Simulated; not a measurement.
TiRe: convergence with scf exx energy threshold

TiRe:

```
Re Ti
1.0
     3.11800    0.00000    0.00000
     0.00000    3.11800    0.00000
     0.00000    0.00000    3.11800
Re Ti
1 1
Cartesian
  0.0000 0.0000 0.0000
  1.5590 1.5590 1.5590
```

| Property | Result |
| --- | --- |
| Program | unnamed code |
| Task | convergence study |
| Functional | PBE0 |
| Potentials or basis | built-in PAW |
| Cutoff | 420 eV (not typed: the program's choice for these potentials) |
| k mesh | 5 × 5 × 5 |
| Occupations | methfessel-paxton, width 0.05 eV |
| Spin | no spin polarisation |

These are the settings of the first run; the series varies scf exx energy threshold, with any setting tied to it.

Hardware: 2 threads of Arm Neoverse V2 (shared host).

```
scf exx energy threshold  energy less the tightest run, at zero smearing (meV/atom)  SCF cycles  CPU time (s)  peak memory (GiB)
                    0.01                                                       0.00          28            21               0.82
                   0.001                                                       0.00          28            21               0.81
                  0.0001                                                       0.00          28            21               0.81
                   1e-05                                                       0.00          28            21               0.81
                   1e-06                                                       0.00          29            21               0.81
                   1e-07                                                       0.00          35            23               0.82
```

Against the tightest run, the energy stays within 1 meV/atom from 0.01 on. The tightest run that finished is the yardstick and may itself not be fully converged.

Caveat, for the tightest run too: the k mesh is coarse (spacing up to 0.40 Å⁻¹), so the values aren't converged, least of all with exact exchange. Spin-orbit coupling is left out, which matters for the levels of Re.
